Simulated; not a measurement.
# NaHF2: relaxation and properties

The task, for NaHF2: find the equilibrium cell, compute bands, density of states and charges and see how the gap depends on the functional.

Method: DFT PBE+D3(BJ), scalar-relativistic, plane waves, PAW.

### Step 1. The system as given

It takes space group R-3m (No. 166, trigonal). Conventional cell: a = 3.474 Å, b = 3.474 Å, c = 13.750 Å, α = 90.00°, β = 90.00°, γ = 120.00°. Na (site symmetry -3m) is surrounded by 6 F at 2.32 Å. Around H (site symmetry -3m) lie 2 F at 1.13 Å. Around F (site symmetry 3m) lie 1 H at 1.13 Å.

Structure file:

```
Na H F
1.0
     1.73700    1.00286    4.58333
    -1.73700    1.00286    4.58333
     0.00000   -2.00571    4.58333
Na H F
1 1 2
Direct
  0.00000 0.00000 0.00000
  0.50000 0.50000 0.50000
  0.41760 0.41760 0.41760
  0.58240 0.58240 0.58240
```

Source of the structure: the Crystallography Open Database.

### Step 2. Quick check of gap, pressure and forces

Input file input.yaml:

```yaml
crystal:
  lattice:
    - [1.737, 1.0028574176, 4.5833333333]
    - [-1.737, 1.0028574176, 4.5833333333]
    - [0.0, -2.0057148352, 4.5833333333]
  atoms:
    - { symbol: Na, position: [0.0, 0.0, 0.0] }
    - { symbol: H, position: [0.5, 0.5, 0.5] }
    - { symbol: F, position: [0.4176, 0.4176, 0.4176] }
    - { symbol: F, position: [0.5824, 0.5824, 0.5824] }
basis:
  ecutwfc: 420
kpoints:
  mp_grid: { grid: [6, 6, 6] }
hamiltonian:
  xc: pbe
  dispersion: d3bj
scf:
  occupations: { method: gaussian, width: 0.1 }
output:
  forces: true
  stress: true
  eigenvalues: true
```

Command:

```sh
> dft run input.yaml --threads 1 --pin off --max-ram 2560MiB --backend cpu --events-out ev --progress --plain --runs-dir out
```

The log of the run, cut to the lines that bear on the results:

```text
[...]
SCF converged after 6 iterations
Free energy (F): -3122.796100 eV
[...]
E sigma→0 (E₀):  -3122.796100 eV
Fermi energy:    1.768222 eV
[...]
--- Forces (eV/Å), atoms counted from 1 ---
  atom   1  Na     0.00000000     0.00000000     0.00000000
  atom   2  H     -0.00000000    -0.00000000     0.00000000
  atom   3  F      0.00000000    -0.00000000    -0.29303692
  atom   4  F      0.00000000     0.00000000     0.29303692
[...]
--- Stress (GPa, compression-positive) ---
        0.039259       0.000000       0.000000
        0.000000       0.039259       0.000000
        0.000000       0.000000       2.350415
  P = ⅓ Tr σ = 0.8096 GPa (8.096 kbar)
--- Band table (eV; the first three rows and the last of 32) ---
  k-point 0: bands = ["-48.2739", "-22.2344", "-21.1365", "-20.1659", "-20.1659", "-19.9535", "-6.6858", "-2.2272", "-2.2272", "-1.9391", "-1.9391", "-1.8616", "5.2500", "11.5540", "12.7504", "15.9833"]
[...]
```

Run time: 3.1 s. Hardware: 1 thread of Intel Xeon Platinum 8488C (Sapphire Rapids), shared host; peak memory 0.35 GiB.

The probe gives pressure 0.8 GPa, largest force 0.29 eV/Å, gap on this mesh 6.96 eV. The gap decides the next run's mesh: 9×9×9 points and a smearing of 0.02 eV.

### Step 3. Relaxing cell and atoms

input.yaml: that of step 2 with these lines changed.

```diff
@@ -13,3 +13,3 @@
 kpoints:
-  mp_grid: { grid: [6, 6, 6] }
+  mp_grid: { grid: [9, 9, 9] }
 hamiltonian:
@@ -18,3 +18,3 @@
 scf:
-  occupations: { method: gaussian, width: 0.1 }
+  occupations: { method: gaussian, width: 0.02 }
 output:
@@ -23 +23,10 @@
   eigenvalues: true
+  write_density: true
+  write_potential: true
+  elf: true
+  volumetric_format: npy
+relax:
+  adjacent_minimum: "off"
+  f_tol: 0.005
+  max_steps: 80
+  cell: { stress_tol: 0.05 }
```

Command:

```sh
> dft run input.yaml --threads 1 --pin off --max-ram 2560MiB --backend cpu --events-out ev --progress --plain --runs-dir out
```

The log of the run:

```text
Warning: RAYON_NUM_THREADS=1 ignored (pool sized by the plan → 1); use --threads N
basis.fft_grid_basis auto: the FFT boxes are laid along the combinations [[1, -1, 0], [0, 1, 0], [0, -1, 1]] of the cell's own vectors, 3.474, 5.003 and 3.474 Å long. The dense box has 24×36×24 points. Along the cell's own vectors, as sized, it would have 36×36×36, 2.25 times as many. Of the 12 symmetry operations that the crystal satisfies within crystal.symmetry.tolerance (time reversal apart; of a slab, those that keep its plane) the dense box along the cell's own vectors carries 12, and the one as laid loses 8 of those. basis.fft_grid_basis: typed keeps the cell's own vectors: state it where this run's energies or levels are differenced outside the engine with another run's, or held beside a run that keeps those vectors. Those combinations have planes normal to reciprocal vector 3, as the cell's own vectors have. Each planar average written beside output.write_density, output.write_potential has a row for each plane of the box: 24. The volumetric files lie along those combinations, not along the cell's own vectors: a cube or XSF file states them, and fields.json those of NumPy files.
Engine: dft, x86_64-unknown-linux-gnu
Pseudopotentials: kind: paw
Pseudopotential: Na, paw, valence charge 9, recommended cutoff 420 eV (normal), Na.paw
Pseudopotential: H, paw, valence charge 1, recommended cutoff 420 eV (normal), H.paw
Pseudopotential: F, paw, valence charge 7, recommended cutoff 420 eV (normal), F.paw
Functional definition: PBE
  parameter kappa = 0.804
  parameter beta = 0.06672455060314922
  exchange = pbe_x(kappa = kappa, mu = beta*pi^2/3)
  correlation = pbe_c(beta = beta)
Crystal: 4 atoms, lattice volume = 47.904 Å³
Basis set: ecut = 420 eV, 957 PW (Γ), FFT grids on a1−a2, a2, −a2+a3, exchange–correlation on 48×72×48 points (8 copies of the dense FFT grid, shifted against one another)
Bands: 16, of which v1, the nominal top of the filled ones, is band 12 counted from 1 (11 counted from 0)
Symmetry: 12 space group operations
Space group: R-3m (ITA 166), of the structure as read, at distance tolerance 3.6e-5 Å
k-points: 85 of 729
Non-local potential: Na, projectors of the file, l = 0: 3, l = 1: 2, l = 2: 1
Non-local potential: H, projectors of the file, l = 0: 2, l = 1: 1
Non-local potential: F, projectors of the file, l = 0: 2, l = 1: 2, l = 2: 1
PAW form: soft (Blöchl's): semilocal exchange-correlation on the pseudo side does not see the compensation charge
PAW one-centre angular grid: Na, 110 points (default); XC on 64 Gauss nodes
PAW one-centre angular grid: H, 110 points (default); XC on 64 Gauss nodes
PAW one-centre angular grid: F, 110 points (default); XC on 64 Gauss nodes
Initial density: superposition of atomic densities (neutral atoms: chi_scale 0, normalization atom), corrected by the library's trained network
Initial wavefunctions: pseudopotential atomic-orbital guess
Functional: x = pbe(κ = 0.804, μ = 0.2195149727645171), c = pbe(β = 0.06672455060314922)
SCF iter   1: F=—  HF=-3122.794729 eV  |F-HF|=—  |Δ(HF+E_count)|=         —  Δρ=1.42e-3  dr2=2.98e-4  ethr=1.77e-3  ⟨swp⟩=6.0  Hψ=6621  notcnv=0
preconditioner: auto → none  [insulator: Δε(μ)=6.967 eV  Ē_g=22.547 eV  σ=0.020 eV  W_gap=1.00  n_scr=14 (ndim 8)  ℏωp=25.2 eV  f_vac=0.263  D(μ)=0.00/eV (n_scr^D=0)  ε∞_Penn≈2.2]
SCF iter   2: F=—  HF=-3122.796017 eV  |F-HF|=—  |Δ(HF+E_count)|=   1.29e-3  Δρ=8.01e-4  dr2=8.28e-5  ethr=1.24e-6  ⟨swp⟩=2.0  Hψ=3401  notcnv=0
SCF iter   3: F=—  HF=-3122.796264 eV  |F-HF|=—  |Δ(HF+E_count)|=   2.47e-4  Δρ=3.08e-4  dr2=1.57e-5  ethr=3.45e-7  ⟨swp⟩=2.0  Hψ=2242  notcnv=0
SCF iter   4: F=—  HF=-3122.796311 eV  |F-HF|=—  |Δ(HF+E_count)|=   4.76e-5  Δρ=4.71e-5  dr2=8.31e-7  ethr=6.55e-8  ⟨swp⟩=2.0  Hψ=2462  notcnv=0
iter 5 did not close the SCF: its close was put off for the readings that it lacked (scf_convergence_deferred on its scf_iter line)
SCF iter   5: F=-3122.796311 eV  HF=-3122.796311 eV  |F-HF|=1.09e-7  |Δ(HF+E_count)|=   2.99e-7  Δρ=1.99e-5  dr2=9.36e-8  ethr=3.46e-9  ⟨swp⟩=2.0  Hψ=1866  notcnv=0
SCF iter   6: F=-3122.796311 eV  HF=-3122.796311 eV  |F-HF|=5.10e-9  |Δ(HF+E_count)|=   1.35e-7  Δρ=3.63e-6  dr2=2.56e-9  ethr=3.90e-10  ⟨swp⟩=5.7  Hψ=7814  notcnv=0
SCF 1 converged in 6 iterations: F = -3122.796311 eV  dr2 = 2.56e-9
relax step   1: F+E_penalty+E_count = -3122.79631099 eV  Δ(F+E_penalty+E_count) = +0.000e0 eV  max|allowed force component| = 2.931e-1 eV/Å  Δτ_max = 0.0000 Å  P = +0.816 GPa  Ω = 47.904 Å³  (6 SCF iters, dr2 threshold 1.00e-7 eV, accepted)
Crystal: 4 atoms, lattice volume = 48.044 Å³
Initial density: handed on by an earlier stage of this run
Initial wavefunctions: those handed on with the density
iter 1 solved again at ethr=7.51e-7 eV; its pass at ethr=3.10e-3 eV (dr2=1.80e-4 eV) is discarded
SCF iter   1: F=—  HF=-3122.798656 eV  |F-HF|=—  |Δ(HF+E_count)|=         —  Δρ=1.03e-3  dr2=1.84e-4  ethr=7.51e-7  ⟨swp⟩=2.0  Hψ=8142  notcnv=0
preconditioner: auto → none  [insulator: Δε(μ)=6.948 eV  Ē_g=22.504 eV  σ=0.020 eV  W_gap=1.00  n_scr=14 (ndim 8)  ℏωp=25.1 eV  f_vac=0.264  D(μ)=0.00/eV (n_scr^D=0)  ε∞_Penn≈2.2]
SCF iter   2: F=—  HF=-3122.798647 eV  |F-HF|=—  |Δ(HF+E_count)|=   8.75e-6  Δρ=4.38e-4  dr2=2.98e-5  ethr=7.51e-7  ⟨swp⟩=2.0  Hψ=2287  notcnv=0
SCF iter   3: F=—  HF=-3122.798644 eV  |F-HF|=—  |Δ(HF+E_count)|=   3.83e-6  Δρ=2.11e-4  dr2=5.28e-6  ethr=1.24e-7  ⟨swp⟩=2.0  Hψ=1867  notcnv=0
SCF iter   4: F=-3122.798644 eV  HF=-3122.798644 eV  |F-HF|=3.67e-8  |Δ(HF+E_count)|=   2.10e-7  Δρ=4.69e-5  dr2=2.32e-7  ethr=1.67e-9  ⟨swp⟩=6.6  Hψ=8917  notcnv=0
SCF 2 converged in 4 iterations: F = -3122.798644 eV  dr2 = 2.32e-7
relax step   2: F+E_penalty+E_count = -3122.79864389 eV  Δ(F+E_penalty+E_count) = -2.333e-3 eV  max|allowed force component| = 1.125e-1 eV/Å  Δτ_max = 0.0025 Å  P = +0.324 GPa  Ω = 48.044 Å³  energy of the carried Pulay correction = -4.637e-4 eV  (4 SCF iters, dr2 threshold 4.00e-7 eV, accepted)
Crystal: 4 atoms, lattice volume = 48.134 Å³
iter 1 solved again at ethr=3.25e-7 eV; its pass at ethr=3.10e-3 eV (dr2=7.80e-5 eV) is discarded
SCF iter   1: F=—  HF=-3122.798863 eV  |F-HF|=—  |Δ(HF+E_count)|=         —  Δρ=6.60e-4  dr2=8.14e-5  ethr=3.25e-7  ⟨swp⟩=2.0  Hψ=8059  notcnv=0
preconditioner: auto → none  [insulator: Δε(μ)=6.941 eV  Ē_g=22.484 eV  σ=0.020 eV  W_gap=1.00  n_scr=14 (ndim 8)  ℏωp=25.1 eV  f_vac=0.264  D(μ)=0.00/eV (n_scr^D=0)  ε∞_Penn≈2.2]
SCF iter   2: F=—  HF=-3122.798880 eV  |F-HF|=—  |Δ(HF+E_count)|=   1.70e-5  Δρ=2.83e-4  dr2=1.34e-5  ethr=3.25e-7  ⟨swp⟩=2.0  Hψ=2288  notcnv=0
SCF iter   3: F=—  HF=-3122.798879 eV  |F-HF|=—  |Δ(HF+E_count)|=   1.51e-6  Δρ=1.35e-4  dr2=2.50e-6  ethr=5.57e-8  ⟨swp⟩=2.0  Hψ=1866  notcnv=0
SCF iter   4: F=-3122.798879 eV  HF=-3122.798879 eV  |F-HF|=1.11e-8  |Δ(HF+E_count)|=   6.43e-8  Δρ=1.40e-5  dr2=1.95e-8  ethr=1.67e-9  ⟨swp⟩=6.8  Hψ=8755  notcnv=0
SCF 3 converged in 4 iterations: F = -3122.798879 eV  dr2 = 1.95e-8
relax step   3: F+E_penalty+E_count = -3122.79887876 eV  Δ(F+E_penalty+E_count) = -2.349e-4 eV  max|allowed force component| = 2.211e-3 eV/Å  Δτ_max = 0.0012 Å  P = +0.009 GPa  Ω = 48.134 Å³  energy of the carried Pulay correction = -7.610e-4 eV  (4 SCF iters, dr2 threshold 4.00e-7 eV, accepted)
Initial wavefunctions: pseudopotential atomic-orbital guess (no wavefunctions were taken with the density)
iter 1 solved again at ethr=7.24e-8 eV; its pass at ethr=3.10e-3 eV (dr2=1.74e-5 eV) is discarded
SCF iter   1: F=—  HF=-3122.798738 eV  |F-HF|=—  |Δ(HF+E_count)|=         —  Δρ=1.62e-4  dr2=4.79e-7  ethr=7.24e-8  ⟨swp⟩=3.0  Hψ=10149  notcnv=0
preconditioner: auto → none  [insulator: Δε(μ)=6.946 eV  Ē_g=22.491 eV  σ=0.020 eV  W_gap=1.00  n_scr=14 (ndim 8)  ℏωp=25.1 eV  f_vac=0.263  D(μ)=0.00/eV (n_scr^D=0)  ε∞_Penn≈2.2]
SCF iter   2: F=—  HF=-3122.799287 eV  |F-HF|=—  |Δ(HF+E_count)|=   5.49e-4  Δρ=8.02e-5  dr2=1.53e-7  ethr=2.00e-9  ⟨swp⟩=2.3  Hψ=2413  notcnv=0
SCF iter   3: F=—  HF=-3122.799428 eV  |F-HF|=—  |Δ(HF+E_count)|=   1.41e-4  Δρ=3.63e-5  dr2=2.37e-8  ethr=6.36e-10  ⟨swp⟩=2.0  Hψ=2100  notcnv=0
SCF iter   4: F=—  HF=-3122.799463 eV  |F-HF|=—  |Δ(HF+E_count)|=   3.57e-5  Δρ=1.18e-6  dr2=3.17e-10  ethr=9.86e-11  ⟨swp⟩=2.0  Hψ=2291  notcnv=0
SCF iter   5: F=-3122.799463 eV  HF=-3122.799463 eV  |F-HF|=1.07e-9  |Δ(HF+E_count)|=   6.02e-9  Δρ=2.76e-7  dr2=9.14e-12  ethr=1.00e-12  ⟨swp⟩=6.0  Hψ=6154  notcnv=0
SCF 4 converged in 5 iterations: F = -3122.799463 eV  dr2 = 9.14e-12
relax step   4: F+E_penalty+E_count = -3122.79946326 eV  Δ(F+E_penalty+E_count) = -5.845e-4 eV  max|allowed force component| = 1.730e-3 eV/Å  Δτ_max = 0.0000 Å  P = +0.033 GPa  Ω = 48.134 Å³  stress off target by 5.41e-2 GPa  SCF on the basis re-selected at this cell (its energy is not comparable with the rows above)  (5 SCF iters)
basis re-selected at this cell: Δ(F+E_penalty+E_count) = -5.845e-4 eV, ΔP = +0.023 GPa vs the last step (what re-selecting the basis moved, of the pressure what is left beyond the Pulay correction that the steps carried, after the strain that the cell walked since its last selection, with what the two solves' SCF thresholds leave and, on support functions, any second-order correction that the steps lacked; it is no measure of the basis error at this ecutwfc). This SCF's stress stands 5.41e-2 GPa from its target on what of the cell is left free (relax.cell.stress_tol is 5.00e-2 GPa) and its largest allowed force component is 1.73e-3 eV/Å (relax.f_tol is 5.00e-3 eV/Å): not within both, so this SCF does not close the relaxation
Crystal: 4 atoms, lattice volume = 48.158 Å³
iter 1 solved again at ethr=8.69e-9 eV; its pass at ethr=3.10e-3 eV (dr2=2.09e-6 eV) is discarded
SCF iter   1: F=—  HF=-3122.799338 eV  |F-HF|=—  |Δ(HF+E_count)|=         —  Δρ=1.43e-4  dr2=2.22e-6  ethr=8.69e-9  ⟨swp⟩=2.1  Hψ=7889  notcnv=0
preconditioner: auto → none  [insulator: Δε(μ)=6.944 eV  Ē_g=22.487 eV  σ=0.020 eV  W_gap=1.00  n_scr=14 (ndim 8)  ℏωp=25.1 eV  f_vac=0.264  D(μ)=0.00/eV (n_scr^D=0)  ε∞_Penn≈2.2]
SCF iter   2: F=—  HF=-3122.799368 eV  |F-HF|=—  |Δ(HF+E_count)|=   3.04e-5  Δρ=6.94e-5  dr2=3.20e-7  ethr=8.69e-9  ⟨swp⟩=2.0  Hψ=2380  notcnv=0
SCF iter   3: F=—  HF=-3122.799368 eV  |F-HF|=—  |Δ(HF+E_count)|=   1.34e-7  Δρ=1.41e-5  dr2=1.61e-8  ethr=1.33e-9  ⟨swp⟩=2.0  Hψ=2181  notcnv=0
SCF iter   4: F=-3122.799368 eV  HF=-3122.799368 eV  |F-HF|=2.70e-9  |Δ(HF+E_count)|=   1.20e-8  Δρ=3.48e-6  dr2=3.35e-9  ethr=3.05e-11  ⟨swp⟩=7.0  Hψ=7005  notcnv=0
SCF 5 converged in 4 iterations: F = -3122.799368 eV  dr2 = 3.35e-9
relax step   5: F+E_penalty+E_count = -3122.79936814 eV  Δ(F+E_penalty+E_count) = +9.512e-5 eV  max|allowed force component| = 4.488e-4 eV/Å  Δτ_max = 0.0006 Å  P = +0.024 GPa  Ω = 48.158 Å³  energy of the carried Pulay correction = -1.099e-4 eV  (4 SCF iters, dr2 threshold 7.32e-9 eV, accepted)
iter 1 solved again at ethr=6.58e-8 eV; its pass at ethr=3.10e-3 eV (dr2=1.58e-5 eV) is discarded
SCF iter   1: F=—  HF=-3122.799227 eV  |F-HF|=—  |Δ(HF+E_count)|=         —  Δρ=8.95e-5  dr2=8.60e-8  ethr=6.58e-8  ⟨swp⟩=3.1  Hψ=10147  notcnv=0
SCF iter   2: F=—  HF=-3122.799416 eV  |F-HF|=—  |Δ(HF+E_count)|=   1.89e-4  Δρ=4.48e-5  dr2=2.14e-8  ethr=3.58e-10  ⟨swp⟩=2.6  Hψ=2509  notcnv=0
SCF iter   3: F=—  HF=-3122.799469 eV  |F-HF|=—  |Δ(HF+E_count)|=   5.32e-5  Δρ=5.94e-6  dr2=4.07e-9  ethr=8.94e-11  ⟨swp⟩=2.0  Hψ=2295  notcnv=0
SCF iter   4: F=—  HF=-3122.799469 eV  |F-HF|=—  |Δ(HF+E_count)|=   5.91e-7  Δρ=1.00e-6  dr2=2.23e-10  ethr=1.70e-11  ⟨swp⟩=2.0  Hψ=2127  notcnv=0
SCF iter   5: F=-3122.799469 eV  HF=-3122.799469 eV  |F-HF|=4.28e-10  |Δ(HF+E_count)|=   4.82e-9  Δρ=3.98e-7  dr2=3.27e-11  ethr=1.00e-12  ⟨swp⟩=5.9  Hψ=5943  notcnv=0
SCF 6 converged in 5 iterations: F = -3122.799469 eV  dr2 = 3.27e-11
relax step   6: F+E_penalty+E_count = -3122.79946947 eV  Δ(F+E_penalty+E_count) = -1.013e-4 eV  max|allowed force component| = 4.615e-4 eV/Å  Δτ_max = 0.0000 Å  P = +0.027 GPa  Ω = 48.158 Å³  stress off target by 3.70e-2 GPa  SCF on the basis re-selected at this cell (its energy is not comparable with the rows above)  (5 SCF iters)
basis re-selected at this cell: Δ(F+E_penalty+E_count) = -1.013e-4 eV, ΔP = +0.003 GPa vs the last step (what re-selecting the basis moved, of the pressure what is left beyond the Pulay correction that the steps carried, after the strain that the cell walked since its last selection, with what the two solves' SCF thresholds leave and, on support functions, any second-order correction that the steps lacked; it is no measure of the basis error at this ecutwfc). This SCF's stress stands 3.70e-2 GPa from its target on what of the cell is left free (relax.cell.stress_tol is 5.00e-2 GPa) and its largest allowed force component is 4.62e-4 eV/Å (relax.f_tol is 5.00e-3 eV/Å): within both
SCF converged after 5 iterations
Free energy (F): -3122.799469 eV
Harris-Foulkes:  -3122.799469 eV  (|F-HF|=4.28e-10)
Internal energy: -3122.799469 eV  (E = F + TS)
E sigma→0 (E₀):  -3122.799469 eV
Fermi energy:    1.714231 eV
--- Per-component energies (eV) ---
  E_band       = -340.552962
  E_kinetic    = 548.548915
  E_local      = -2678.496385  (includes V_loc(G=0)·N_el)
  E_nonlocal   = 263.643813
  E_hartree    = 982.858653
  E_xc         = -208.335053
  E_vxc        = -267.231553  (∫ρ·V_xc dr)
  E_paw        = -664.949051  (= ΣΔE_a)
  E_vpaw       = -172.738418  (= ΣTr[D̂ρ^β])
  E_aug_tail   = 0.003364  (compensation charges beyond the density's cutoff)
  E_ewald      = -1365.742038
  E_disp       = -0.331687  (pairwise vdW)
  E_smearing   = -0.000000  (= −TS)
  E_closure    = 0.000000  (closes the sum)
  Σ components = -3122.799469   (vs F -3122.799469, Δ=0.00e0)
--- Forces (eV/Å), atoms counted from 1 ---
  atom   1  Na     0.00000000    -0.00000000     0.00000000
  atom   2  H     -0.00000000     0.00000000     0.00000000
  atom   3  F      0.00000000    -0.00000000    -0.00046154
  atom   4  F     -0.00000000     0.00000000     0.00046154
  max |Σ_I F_I| component: 3.47e-18 eV/Å
--- Stress (GPa, compression-positive) ---
        0.036971       0.000000       0.000000
        0.000000       0.036971       0.000000
        0.000000       0.000000       0.005730
  P = ⅓ Tr σ = 0.0266 GPa (0.266 kbar)
--- Band table (eV; the first three rows and the last of 85) ---
  k-point 0: bands = ["-48.3108", "-22.2039", "-21.1722", "-20.2031", "-20.2031", "-19.9899", "-6.6570", "-2.2403", "-2.2403", "-1.9754", "-1.9754", "-1.9217", "5.1860", "11.4646", "12.6707", "15.6078"]
  k-point 1: bands = ["-48.3103", "-22.2065", "-21.1504", "-20.2051", "-20.1946", "-20.0126", "-6.6181", "-2.3911", "-2.2592", "-2.0627", "-1.9861", "-1.8897", "5.5169", "11.5565", "12.8186", "15.4392"]
  k-point 2: bands = ["-48.3090", "-22.2129", "-21.0907", "-20.2102", "-20.1754", "-20.0720", "-6.5180", "-2.7418", "-2.3072", "-2.1714", "-2.0138", "-1.9203", "6.3979", "11.7525", "13.2282", "14.1010"]
  k-point 84: bands = ["-48.3102", "-22.1766", "-21.1159", "-20.2051", "-20.1701", "-20.1389", "-6.0880", "-2.8207", "-2.5208", "-2.4560", "-1.8157", "-1.7712", "7.1780", "8.2963", "14.3297", "15.8388"]
--- Relaxed structure (4 steps of the walk, 4 accepted, 2 SCFs on fresh bases) ---
  F+E_penalty+E_count = -3122.79946947 eV   max|allowed force component| = 4.615e-4 eV/Å   (the final SCF, on the basis selected at the relaxed cell)
  cell:  # Å, volume = 48.1580 Å³
    - [1.7367649140579613, 1.0027216906504615, 4.608880187504035]
    - [-1.7367649140579613, 1.0027216906504615, 4.608880187504035]
    - [-1.9919339715522784e-35, -2.0054433813009225, 4.608880187504035]
  atoms:
    - { symbol: Na, position: [-2.3655320127128475e-20, -2.3655320127128478e-20, -2.3655320127128532e-20] }
    - { symbol: H, position: [0.5, 0.5, 0.5] }
    - { symbol: F, position: [0.41728548210144734, 0.41728548210144734, 0.41728548210144734] }
    - { symbol: F, position: [0.5827145178985528, 0.5827145178985528, 0.5827145178985528] }
```

Run time: 14 s. Hardware: 1 thread of Intel Xeon Platinum 8488C (Sapphire Rapids), shared host; peak memory 0.43 GiB.

The steps of the relaxation:

```
step  E - E(step 1) (eV/cell)  largest force component (eV/Å)  pressure (GPa)  volume (Å³)
   1                   0.0000                          0.2931            0.82        47.90
   2                  -0.0023                          0.1125            0.32        48.04
   3                  -0.0026                          0.0022            0.01        48.13
   4                  -0.0032                          0.0017            0.03        48.13
   5                  -0.0031                          0.0004            0.02        48.16
   6                  -0.0032                          0.0005            0.03        48.16
```

Step 1 is the start. Steps 4, 6 each repeat the geometry before them on a plane-wave basis chosen anew, so the energy can jump there without any move.

Lengths and angles in the start's conventional setting:

|  | before | after | change |
| --- | --- | --- | --- |
| a (Å) | 3.474 | 3.474 | 0.0 % |
| b (Å) | 3.474 | 3.474 | 0.0 % |
| c (Å) | 13.750 | 13.827 | +0.6 % |
| volume (Å³/atom) | 11.98 | 12.04 | +0.5 % |
| shortest distance (Å) | 1.133 | 1.144 | +0.9 % |
| space group (0.01 Å) | R-3m | R-3m | same |

The run keeps the 12 symmetry operations of the start, so it could not have lowered the symmetry.

Axes a, b and c in the maps are those of this run's conventional cell (a, b, c = 3.474, 3.474, 13.827 Å).

Density in a lattice plane of the grid's cell (edges 3.47 and 13.83 Å, at 0.000 of the third edge), which holds Na and H and F.

Ten even steps from '0' (0.00 e/Å³) to '9' (20.75 e/Å³):
```
000000
000000
000000
000000
000000
000000
000000
400000
200000
000000
200000
400000
000000
000000
000000
000000
000000
000000
000000
910001
```
Columns run along the first of these edges and rows up along the second, over one cell in 6 and 20 even steps from the bottom left corner. Atoms in the plane (fractional): Na at (0.00, 0.00), H at (1.00, 0.50), F at (0.00, 0.42), F at (0.00, 0.58).

ELF in the same plane.

Ten even steps from '0' (0.00) to '9' (0.83):
```
611511
004640
000000
001210
004640
000000
640004
793039
983038
820002
983038
793039
640004
000000
004640
001210
000000
004640
611511
170007
```
Columns run along the first of these edges and rows up along the second, over one cell in 6 and 20 even steps from the bottom left corner. Atoms in the plane (fractional): Na at (0.00, 0.00), H at (1.00, 0.50), F at (0.00, 0.42), F at (0.00, 0.58).

Both are smooth fields of the valence electrons: close to the nuclei they are not physical.

Maxima of ELF outside the ion cores: 0.83 in the shell around F, 0.5 Å from F; 0.73 at H.

[end of part 1 of 4]
